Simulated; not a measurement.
**TaSnO3: one candidate structure**

Aim: relax TaSnO3 from this start, structure reported for this formula (Pm-3m, No. 221), and see where it ends.

Computed with an electronic-structure code (DFT r2SCAN, scalar-relativistic, plane waves, PAW, unless a step's input says otherwise).

1 further run of the same task is left out (set aside as unsound or not needed).

## Step 1: The structure to begin with

It takes space group Pm-3m (No. 221, cubic). Conventional cell: a = 3.880 Å, b = 3.880 Å, c = 3.880 Å, α = 90.00°, β = 90.00°, γ = 90.00°. Around Ta (site symmetry m-3m) lie 6 O at 1.94 Å. Sn (site symmetry m-3m) is surrounded by 12 O at 2.74 Å. Around O (site symmetry 4/mmm) lie 2 Ta at 1.94 Å and 4 Sn at 2.74 Å.

Coordinates:

```xyz
5
Lattice="3.8800 0.0000 0.0000 0.0000 3.8800 0.0000 0.0000 0.0000 3.8800" Properties=species:S:1:pos:R:3 pbc="T T T"
Ta    1.9400    1.9400    1.9400
Sn    0.0000    0.0000    0.0000
O     0.0000    1.9400    1.9400
O     1.9400    0.0000    1.9400
O     1.9400    1.9400    0.0000
```

## Step 2: Probe: one point at the start

input.yaml

```yaml
crystal:
  lattice:
    - [3.88, 0.0, 0.0]
    - [0.0, 3.88, 0.0]
    - [0.0, 0.0, 3.88]
  atoms:
    - { symbol: Ta, position: [0.5, 0.5, 0.5] }
    - { symbol: Sn, position: [0.0, 0.0, 0.0] }
    - { symbol: O, position: [0.0, 0.5, 0.5] }
    - { symbol: O, position: [0.5, 0.0, 0.5] }
    - { symbol: O, position: [0.5, 0.5, 0.0] }
basis:
  ecutwfc: 500
kpoints:
  mp_grid: { grid: [6, 6, 6] }
hamiltonian:
  xc: r2scan
scf:
  occupations: { method: gaussian, width: 0.1 }
  lower_state_search: "off"
output:
  forces: true
  stress: true
  eigenvalues: true
```

Started as:

```sh
dft run input.yaml --threads 1 --pin off --max-ram 2560MiB --backend cpu --events-out ev --progress --plain --runs-dir out
```

The program printed, cut to the lines that bear on the results:

```text
Warning: RAYON_NUM_THREADS=1 ignored (pool sized by the plan → 1); use --threads N
[...]
Pseudopotentials: kind: paw
Pseudopotential: Ta, paw, valence charge 13, recommended cutoff 500 eV (meta_gga), Ta.paw
Pseudopotential: Sn, paw, valence charge 14, recommended cutoff 500 eV (meta_gga), Sn.paw
Pseudopotential: O, paw, valence charge 6, recommended cutoff 500 eV (meta_gga), O.paw
Functional definition: r2SCAN
[...]
Crystal: 5 atoms, lattice volume = 58.411 Å³
Basis set: ecut = 500 eV, 1503 PW (Γ), exchange–correlation on 120×120×120 points (64 copies of the dense FFT grid, shifted against one another)
Bands: 28, of which v1, the nominal top of the filled ones, is band 23 counted from 1 (22 counted from 0)
[...]
SCF converged after 8 iterations
Free energy (F): -17690.454881 eV
[...]
E sigma→0 (E₀):  -17690.443648 eV
Entropy (-TS):   -0.022466 eV (-4.493 meV/atom)
Fermi energy:    16.211736 eV
[...]
--- Forces (eV/Å), atoms counted from 1 ---
  atom   1  Ta     0.00000000     0.00000000     0.00000000
  atom   2  Sn    -0.00000000    -0.00000000    -0.00000000
  atom   3  O      0.00000000    -0.00000000     0.00000000
  atom   4  O      0.00000000    -0.00000000     0.00000000
  atom   5  O      0.00000000     0.00000000     0.00000000
[...]
--- Stress (GPa, compression-positive) ---
       32.708844       0.000000       0.000000
        0.000000      32.708844       0.000000
        0.000000       0.000000      32.708844
  P = ⅓ Tr σ = 32.7088 GPa (327.088 kbar)
--- Band table (eV; the first three rows and the last of 20) ---
[... band rows left out ...]
[...]
```

It took 5 s on 1 thread of Arm Neoverse V2, shared host; peak memory 0.46 GiB.

From the probe: pressure 32.7 GPa, largest force 0.00 eV/Å, gap on this mesh none (metal). Stress or forces are large, so a loose relaxation on a coarse mesh comes first.

(Continued in part 2 of 3.)
